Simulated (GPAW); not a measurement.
# MnSi (P2_13) in GPAW: relaxation of cell and atoms with PBEsol

Aim: the relaxation of cell and atoms of MnSi with PBEsol.

Everything below comes from runs of GPAW 26.7.0. Logs are shortened: lines on timing, memory, paths and dates and some standing lists are left out, and cuts for length are marked. The log counts tension as positive stress, the text compression.

## Step 1: The structure

It takes space group P2_13 (No. 198, cubic). Conventional cell: a = 4.548 Å, b = 4.548 Å, c = 4.548 Å, α = 90.00°, β = 90.00°, γ = 90.00°. Around Mn (site symmetry 3) lie 7 Si at 2.30 to 2.53 Å. Around Si (site symmetry 3) lie 7 Mn at 2.30 to 2.53 Å.

## Step 2: Relaxation of cell and atoms, PBEsol, collinear spin, ferromagnetic start

Input file run.py:

```python
from ase import Atoms
from ase.filters import FrechetCellFilter
from ase.io import write
from ase.optimize import BFGS
from gpaw import GPAW, PW, setup_paths

setup_paths.insert(0, '.')

atoms = Atoms(['Mn', 'Mn', 'Mn', 'Mn', 'Si', 'Si', 'Si', 'Si'],
              cell=[[4.548, 0.0, 0.0],
                    [0.0, 4.548, 0.0],
                    [0.0, 0.0, 4.548]],
              scaled_positions=[[0.862, 0.638, 0.362],
                                [0.638, 0.362, 0.862],
                                [0.362, 0.862, 0.638],
                                [0.138, 0.138, 0.138],
                                [0.154, 0.346, 0.654],
                                [0.346, 0.654, 0.154],
                                [0.654, 0.154, 0.346],
                                [0.846, 0.846, 0.846]],
              pbc=True)
atoms.set_initial_magnetic_moments([4.0, 4.0, 4.0, 4.0, 0.0, 0.0, 0.0, 0.0])

calc = GPAW(mode=PW(600),
            xc='PBEsol',
            kpts={'size': (4, 4, 4), 'gamma': True},
            occupations={'name': 'fermi-dirac', 'width': 0.05},
            nbands=66,
            convergence={'density': 1e-05, 'forces': 0.0001},
            maxiter=150,
            txt='gpaw.txt')
atoms.calc = calc
opt = BFGS(FrechetCellFilter(atoms), trajectory='relax.traj', logfile='-')
done = opt.run(fmax=0.02, steps=60)
calc.write('gs.gpw')
write('result.traj', atoms)
print('Converged:', done)
print('Cell:', atoms.cell.cellpar().round(4))
print('Volume:', round(atoms.get_volume(), 4))
print(atoms.get_scaled_positions().round(5))
```

Potentials or basis: PAW data sets generated in the run's folder for this functional, pw.

On the command line:

```bash
$ gpaw-setup -f PBEsol Mn Si
$ OMP_NUM_THREADS=1 python run.py
```

gpaw.txt:

```text
__  _  _
 | _ |_)|_||  |
 |__||  | ||/\| - 26.7.0

Input parameters:
  mode=PW(ecut=600.0),
  convergence={'density': 1e-05, 'forces': 0.0001},
  kpts=MonkhorstPack(size=(4, 4, 4), gamma=True),
  maxiter=150,
  nbands=66,
  occupations=Occupations(name='fermi-dirac', width=0.05),
  xc=XC(name='PBEsol')

Diagonalizing LCAO Hamiltonian
Converting LCAO to pw mode
    .----------.
   /|        Si|
  / |          |
 *  |   MMn    |
 |  Si         |
 |  |       Mn |
 |  .--SiSi----.
 | /          /
 |/Mn        /
 *----------*

Atoms  # Å, Bohr magnetons
|   | symbol |        x |        y |        z |    initial magnetic moments |
|---|--------|----------|----------|----------|-----------------------------|
| 0 |     Mn | 3.920376 | 2.901624 | 1.646376 | ( 0.0000,  0.0000,  4.0000) |
| 1 |     Mn | 2.901624 | 1.646376 | 3.920376 | ( 0.0000,  0.0000,  4.0000) |
| 2 |     Mn | 1.646376 | 3.920376 | 2.901624 | ( 0.0000,  0.0000,  4.0000) |
| 3 |     Mn | 0.627624 | 0.627624 | 0.627624 | ( 0.0000,  0.0000,  4.0000) |
| 4 |     Si | 0.700392 | 1.573608 | 2.974392 | ( 0.0000,  0.0000,  0.0000) |
| 5 |     Si | 1.573608 | 2.974392 | 0.700392 | ( 0.0000,  0.0000,  0.0000) |
| 6 |     Si | 2.974392 | 0.700392 | 1.573608 | ( 0.0000,  0.0000,  0.0000) |
| 7 |     Si | 3.847608 | 3.847608 | 3.847608 | ( 0.0000,  0.0000,  0.0000) |

Unit cell  # Å
| periodic |        x |        y |        z |  lengths |    angles |
|----------|----------|----------|----------|----------|-----------|
|      yes | 4.548000 | 0.000000 | 0.000000 | 4.548000 | 90.000000 |
|      yes | 0.000000 | 4.548000 | 0.000000 | 4.548000 | 90.000000 |
|      yes | 0.000000 | 0.000000 | 4.548000 | 4.548000 | 90.000000 |

Number of symmetries: 3
Symmetry operations  # r_c * U_cc + t_c -> r_c
|   | kind |            matrix            |
|---|------|------------------------------|
| 0 |  E   |  1, 0, 0,  0, 1, 0,  0, 0, 1 |
| 1 |  C3  |  0, 1, 0,  0, 0, 1,  1, 0, 0 |
| 2 |  C3  |  0, 0, 1,  1, 0, 0,  0, 1, 0 |

BZ-sampling:
  Number of BZ points: 64
  Number of IBZ points: 14
[... 130 lines left out ...]
SCF iterations
|iter     | |      energy | eigst |  dens |force |  magmom |
|---------|-|-------------|-------|-------|------|---------|
|iter:   1| |  -65.657359 | +0.70 |       |      | +16.0345|
|iter:   2| |  -66.262834 | -1.10 | -0.86 |      | +15.6595|
|iter:   3| |  -70.768447 | -1.20 | -0.89 |      | +11.3878|
|iter:   4| |  -68.126929 | -1.19 | -0.93 |      |  +9.8152|
|iter:   5| |  -68.416930 | -2.43 | -1.41 |      |  +7.9409|
|iter:   6| |  -70.248142 | -1.86 | -1.61 |      |  +7.0946|
|iter:   7| |  -68.617812 | -2.02 | -1.12 |      |  +5.8176|
|iter:   8| |  -68.764766 | -2.48 | -1.69 |      |  +3.3671|
|iter:   9| |  -68.802487 | -3.00 | -1.68 |      |  +4.1822|
|iter:  10| |  -68.805139 | -3.27 | -2.14 |      |  +3.6915|
|iter:  11| |  -68.808691c| -4.04 | -2.45 |      |  +4.0374|
|iter:  12| |  -68.808894c| -4.92 | -2.93 |      |  +3.9513|
|iter:  13| |  -68.808960c| -6.18 | -3.39 |      |  +3.9693|
|iter:  14| |  -68.808984c| -6.91 | -3.82 |      |  +3.9772|
|iter:  15| |  -68.808988c| -7.69c| -4.30 |      |  +3.9793|
|iter:  16| |  -68.808987c| -8.07c| -4.80 |      |  +3.9784|
|iter:  17| |  -68.808989c| -8.10c| -4.94 |      |  +3.9794|
|iter:  18| |  -68.808988c| -8.37c| -5.35c|      |  +3.9792|
|iter:  19| |  -68.808988c| -8.80c| -5.46c|-3.58 |  +3.9791|
|iter:  20| |  -68.808988c| -9.18c| -5.61c|-4.17c|  +3.9791|

Converged in 20 steps
Energy contributions relative to reference atoms: (reference = -157420.037557)

Energy contributions:
  Kinetic:           9.304596
  Coulomb:          -2.940167
  Zero:              0.809111
  External:          0.000000
  Xc:              -75.963399
  Entropy:          -0.038259
  Spinorbit:         0.000000
  ----------------------------
  Free energy:     -68.828117
  Extrapolated:    -68.808988

dipole moment: (-0.000013, -0.000013, -0.000013)  # |e|*Ang

Total magnetic moment: (0.000000, 0.000000, 3.979083)

Local magnetic moments
|        x |        y |         z |
|----------|----------|-----------|
| 0.000000 | 0.000000 |  1.033037 |  # Mn   0
| 0.000000 | 0.000000 |  1.033037 |  # Mn   1
| 0.000000 | 0.000000 |  1.033037 |  # Mn   2
| 0.000000 | 0.000000 |  1.033057 |  # Mn   3
| 0.000000 | 0.000000 | -0.042146 |  # Si   4
| 0.000000 | 0.000000 | -0.042146 |  # Si   5
| 0.000000 | 0.000000 | -0.042146 |  # Si   6
| 0.000000 | 0.000000 | -0.042146 |  # Si   7
[... 995 lines left out ...]
convergence criteria:
- Maximum integral of absolute [dens]ity change: 1e-05 electrons / valence electron
- Maximum change in the atomic [forces] across last 2 cycles: 0.0001 eV/Ang OR
Maximum error relative to the maximum force is below inf
- Maximum [total energy] change in last 3 cyles: 0.0005 eV / valence electron
- Maximum integral of absolute [eigenst]ate change: 4e-08 eV^2 / valence electron
maximum number of iterations: 150

SCF iterations
|iter     | |      energy | eigst |  dens |force |  magmom |
|---------|-|-------------|-------|-------|------|---------|
|iter:   1| |  -68.947392 | -0.51 |       |      |  +3.8697|
|iter:   2| |  -68.943106 | -2.90 | -2.04 |      |  +3.8687|
|iter:   3| |  -68.928848c| -3.53 | -2.11 |      |  +3.8630|
|iter:   4| |  -68.921213c| -3.46 | -2.31 |      |  +3.8562|
|iter:   5| |  -68.920980c| -4.53 | -2.86 |      |  +3.8533|
|iter:   6| |  -68.921180c| -5.64 | -3.17 |      |  +3.8523|
|iter:   7| |  -68.920950c| -5.75 | -3.04 |      |  +3.8506|
|iter:   8| |  -68.920934c| -6.67 | -3.65 |      |  +3.8491|
|iter:   9| |  -68.920906c| -7.15 | -4.00 |      |  +3.8473|
|iter:  10| |  -68.920886c| -7.87c| -4.47 |      |  +3.8459|
|iter:  11| |  -68.920874c| -7.79c| -4.80 |      |  +3.8449|
|iter:  12| |  -68.920873c| -8.19c| -5.15c|      |  +3.8449|
|iter:  13| |  -68.920873c| -9.02c| -5.62c|-3.69 |  +3.8449|
|iter:  14| |  -68.920873c| -9.49c| -5.99c|-4.54c|  +3.8449|

Converged in 14 steps
Energy contributions relative to reference atoms: (reference = -157420.037557)

Energy contributions:
  Kinetic:          26.737617
  Coulomb:         -16.302044
  Zero:              0.798114
  External:          0.000000
  Xc:              -80.133300
  Entropy:          -0.042520
  Spinorbit:         0.000000
  ----------------------------
  Free energy:     -68.942133
  Extrapolated:    -68.920873

dipole moment: (-0.000034, -0.000034, -0.000034)  # |e|*Ang

Total magnetic moment: (0.000000, 0.000000, 3.844872)

Local magnetic moments
|        x |        y |         z |
|----------|----------|-----------|
| 0.000000 | 0.000000 |  0.988788 |  # Mn   0
| 0.000000 | 0.000000 |  0.988788 |  # Mn   1
| 0.000000 | 0.000000 |  0.988788 |  # Mn   2
| 0.000000 | 0.000000 |  0.988782 |  # Mn   3
| 0.000000 | 0.000000 | -0.036016 |  # Si   4
| 0.000000 | 0.000000 | -0.036016 |  # Si   5
| 0.000000 | 0.000000 | -0.036016 |  # Si   6
| 0.000000 | 0.000000 | -0.036016 |  # Si   7
[... 208 lines left out ...]
convergence criteria:
- Maximum integral of absolute [dens]ity change: 1e-05 electrons / valence electron
- Maximum change in the atomic [forces] across last 2 cycles: 0.0001 eV/Ang OR
Maximum error relative to the maximum force is below inf
- Maximum [total energy] change in last 3 cyles: 0.0005 eV / valence electron
- Maximum integral of absolute [eigenst]ate change: 4e-08 eV^2 / valence electron
maximum number of iterations: 150

SCF iterations
|iter     | |      energy | eigst |  dens |force |  magmom |
|---------|-|-------------|-------|-------|------|---------|
|iter:   1| |  -68.921083 | -3.76 |       |      |  +3.8449|
|iter:   2| |  -68.921051 | -5.73 | -3.37 |      |  +3.8448|
|iter:   3| |  -68.921003c| -6.32 | -3.47 |      |  +3.8442|
|iter:   4| |  -68.920993c| -7.06 | -3.80 |      |  +3.8436|
|iter:   5| |  -68.920978c| -6.84 | -3.98 |      |  +3.8427|
|iter:   6| |  -68.920977c| -8.19c| -4.34 |      |  +3.8425|
|iter:   7| |  -68.920971c| -7.81c| -4.45 |      |  +3.8421|
|iter:   8| |  -68.920964c| -7.77c| -4.82 |      |  +3.8415|
|iter:   9| |  -68.920959c| -8.39c| -5.17c|      |  +3.8411|
|iter:  10| |  -68.920958c| -8.95c| -5.77c|-3.95 |  +3.8410|
|iter:  11| |  -68.920958c| -9.60c| -6.20c|-4.44c|  +3.8410|

Converged in 11 steps
Energy contributions relative to reference atoms: (reference = -157420.037557)

Energy contributions:
  Kinetic:          27.076494
  Coulomb:         -16.560997
  Zero:              0.797757
  External:          0.000000
  Xc:              -80.212894
  Entropy:          -0.042634
  Spinorbit:         0.000000
  ----------------------------
  Free energy:     -68.942275
  Extrapolated:    -68.920958

dipole moment: (-0.000029, -0.000029, -0.000029)  # |e|*Ang

Total magnetic moment: (0.000000, 0.000000, 3.841041)

Local magnetic moments
|        x |        y |         z |
|----------|----------|-----------|
| 0.000000 | 0.000000 |  0.987646 |  # Mn   0
| 0.000000 | 0.000000 |  0.987646 |  # Mn   1
| 0.000000 | 0.000000 |  0.987646 |  # Mn   2
| 0.000000 | 0.000000 |  0.987641 |  # Mn   3
| 0.000000 | 0.000000 | -0.035897 |  # Si   4
| 0.000000 | 0.000000 | -0.035897 |  # Si   5
| 0.000000 | 0.000000 | -0.035897 |  # Si   6
| 0.000000 | 0.000000 | -0.035897 |  # Si   7
[... 285 lines left out ...]
No gap
No difference between direct/indirect transitions

Stress tensor  # eV/Ang^3
|         x |         y |         z |
|-----------|-----------|-----------|
| -0.000369 |  0.000000 |  0.000000 |
|  0.000000 | -0.000369 |  0.000000 |
|  0.000000 |  0.000000 | -0.000369 |

Forces  # eV/Ang
|        x |        y |        z |
|----------|----------|----------|
|  0.00074 | -0.00074 |  0.00072 |  # Mn   0
| -0.00074 |  0.00072 |  0.00074 |  # Mn   1
|  0.00072 |  0.00074 | -0.00074 |  # Mn   2
| -0.00071 | -0.00071 | -0.00071 |  # Mn   3
| -0.00763 |  0.00764 | -0.00765 |  # Si   4
|  0.00764 | -0.00765 | -0.00763 |  # Si   5
| -0.00765 | -0.00763 |  0.00764 |  # Si   6
|  0.00765 |  0.00765 |  0.00765 |  # Si   7

# Writing to gs.gpw (mode='')
```

Run time: 14 min. Hardware: 1 thread of Intel Xeon Platinum 8488C (Sapphire Rapids), shared host; peak memory 0.51 GiB.

What came out:

```yaml
Free_energy: -68.9424 eV
Relaxed_volume: 11.28 Å³/atom
Relaxed_cell: a = 4.485 Å, b = 4.485 Å, c = 4.485 Å, α = 90.00°, β = 90.00°, γ = 90.00°
Space_group_after_relaxing_to_0.05_Å: P2_13 (No. 198)
Energy_gained_by_relaxing: 14.0 meV/atom
Ionic_steps: 7
Pressure_after_relaxing: 0.1 GPa
Largest_force_after_relaxing: 0.013 eV/Å
Band_gap_on_the_k_mesh: none (metal or under the smearing width)
Net_moment: 3.84 μB per cell
Site_moments: Mn +0.99; Si -0.04 μB
```

Forces on the atoms (eV/Å):
```
Mn   0.001 -0.001  0.001
Mn  -0.001  0.001  0.001
Mn   0.001  0.001 -0.001
Mn  -0.001 -0.001 -0.001
Si  -0.008  0.008 -0.008
Si   0.008 -0.008 -0.008
Si  -0.008 -0.008  0.008
Si   0.008  0.008  0.008
```

The path:
```csv
step,energy change (eV),largest force (eV/Å),pressure (GPa),volume (Å³)
1,0.0000,0.2374,-8.91,94.07
2,-0.0210,0.1776,-8.15,93.74
3,-0.0969,0.2799,-1.45,91.09
4,-0.1013,0.2212,-1.47,91.05
5,-0.1119,0.0387,-0.24,90.36
6,-0.1120,0.0312,-0.06,90.29
7,-0.1120,0.0132,0.06,90.24
```

Final structure:
```xyz
8
Lattice="4.4854 0.0000 0.0000 0.0000 4.4854 0.0000 0.0000 0.0000 4.4854" Properties=species:S:1:pos:R:3 pbc="T T T"
Mn    3.8703    2.8579    1.6276
Mn    2.8579    1.6276    3.8703
Mn    1.6276    3.8703    2.8579
Mn    0.6152    0.6152    0.6152
Si    0.6945    1.5482    2.9372
Si    1.5482    2.9372    0.6945
Si    2.9372    0.6945    1.5482
Si    3.7909    3.7909    3.7909
```

Levels at points of the mesh, in eV from the Fermi level:
Spin up:
| k point | band 36 | band 37 | band 38 | band 39 | band 40 | band 41 | band 42 | band 43 | band 44 | band 45 |
| --- | --- | --- | --- | --- | --- | --- | --- | --- | --- | --- |
| (0.00, 0.00, 0.00) | -0.36 | -0.36 | -0.36 | -0.27 | -0.27 | 0.82 | 0.82 | 0.82 | 3.15 | 3.15 |
| (0.50, 0.00, 0.00) | -1.33 | -0.59 | -0.59 | -0.09 | -0.09 | 0.29 | 0.29 | 1.90 | 1.90 | 2.34 |
| (0.50, 0.50, 0.00) | -1.35 | -1.08 | -1.08 | -0.56 | -0.56 | 0.78 | 0.78 | 1.36 | 1.36 | 2.92 |
| (0.50, 0.50, 0.50) | -0.96 | -0.69 | -0.69 | -0.69 | -0.69 | 0.61 | 0.61 | 0.61 | 0.61 | 5.44 |
Spin down:
```csv
k point,band 33,band 34,band 35,band 36,band 37,band 38,band 39,band 40
"(0.00, 0.00, 0.00)",-1.53,-1.53,-1.53,0.61,0.61,0.61,0.94,0.94
"(0.50, 0.00, 0.00)",-1.31,-1.31,-0.52,-0.52,0.53,0.53,0.87,0.87
"(0.50, 0.50, 0.00)",-0.72,-0.72,-0.61,-0.61,-0.33,-0.33,0.53,0.53
"(0.50, 0.50, 0.50)",-0.02,-0.02,-0.02,-0.02,0.18,0.18,0.18,0.18
```

Caveat: each step starts from the last one's moments, so a moment once lost doesn't come back; the real-space grid changes only in steps as the cell moves; the moment fell far below its start of 4 μB, so a state of higher moment may lie lower in energy.
